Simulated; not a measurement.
The system is HfB.

```xyz
2
Lattice="0.0000 2.3100 2.3100 2.3100 0.0000 2.3100 2.3100 2.3100 0.0000" Properties=species:S:1:pos:R:3 pbc="T T T"
Hf    2.3100    2.3100    2.3100
B     0.0000    0.0000    0.0000
```

Base run:

```yaml
Program: an electronic-structure code
Functional: LDA
Potentials_or_basis: built-in PAW
Cutoff: "420 eV (not typed: the program's choice for these potentials)"
k_mesh: 10 × 10 × 10
Occupations: fermi-dirac, width 0.05 eV
Spin: no spin polarisation
```

Its results: band gap on the k mesh none (metal or under the smearing width); pressure 17.9 GPa.

**Question.** The run is repeated on the same cell with these changes: functional from LDA to PBE. What comes out?

**Answer.** Band gap on the k mesh none (metal or under the smearing width); pressure 29.6 GPa.

PBE binds less tightly than LDA, so the same cell stands under more pressure.

Caveats: spin-orbit coupling is left out, which moves the levels of the heavy elements; the PAW data sets come from PBE, with cores solved anew for the run's functional, which leaves a small shift of forces and pressure (some runs); the pressure on the cell as given is tens of GPa (some runs).

Wall time of the runs with 2 atoms in the input: PBE band structure, 1.9 s; LDA band structure, 1.9 s. They ran on 2 threads of Intel Xeon Platinum 8375C (Ice Lake). The times give a sense of scale, and aren't a controlled comparison. The hosts were shared, so the times are rough. The program was a development build.
